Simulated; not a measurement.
Wanted: the native input for a run.

* Task: band structure
* Functional: PBEsol
* Potentials or basis: all-electron LAPW, scalar-relativistic
* Cutoff: 176 eV (chosen from the basis error)
* Basis error allowed: 0.002 eV/atom
* k mesh: 6 × 6 × 6
* Occupations: fermi-dirac, width 0.05 eV
* Spin: no spin polarisation

In3Cu:

```
In Cu
1.0
     4.48277    0.00000    0.00000
     0.00000    4.48277    0.00000
     0.00000    0.00000    4.48277
In Cu
3 1
Direct
  0.50000 0.50000 0.00000
  0.50000 0.00000 0.50000
  0.00000 0.50000 0.50000
  0.00000 0.00000 0.00000
```

The cell comes from a database or a generator and needn't be the stable form of this composition.

One way to write it, as run:

input.yaml

```yaml
crystal:
  lattice:
    - [4.482767, 0.0, 0.0]
    - [0.0, 4.482767, 0.0]
    - [0.0, 0.0, 4.482767]
  atoms:
    - { symbol: In, position: [0.5, 0.5, 0.0] }
    - { symbol: In, position: [0.5, 0.0, 0.5] }
    - { symbol: In, position: [0.0, 0.5, 0.5] }
    - { symbol: Cu, position: [0.0, 0.0, 0.0] }
kpoints:
  mp_grid: { grid: [6, 6, 6] }
  band_path:
    path:
      - [0.0, 0.0, 0.0]
      - [0.0, 0.5, 0.0]
      - [0.5, 0.5, 0.0]
      - [0.0, 0.0, 0.0]
      - [0.5, 0.5, 0.5]
      - [0.0, 0.5, 0.0]
    npoints: 10
scf:
  occupations: { method: fermi_dirac, width: 0.05 }
hamiltonian:
  xc: pbesol
  pseudopotentials: { kind: all_electron, lapw: { basis_error: 0.002 } }
output:
  forces: true
  stress: true
  eigenvalues: true
```

Potentials or basis: all-electron LAPW, scalar-relativistic.

Command:

```console
$ dft run input.yaml --threads 2 --pin off --max-ram 8192MiB --backend cpu --events-out ev --progress --plain --runs-dir out
```

Results of the run:

The pressure is -2.9 GPa. The band gap along the path is none (metal or under the smearing width).

Caveat: spin-orbit coupling is left out, which moves the levels of the heavy elements.

It took 17 s on 2 threads of Arm Neoverse V1, on a shared host, peak memory 0.39 GiB.
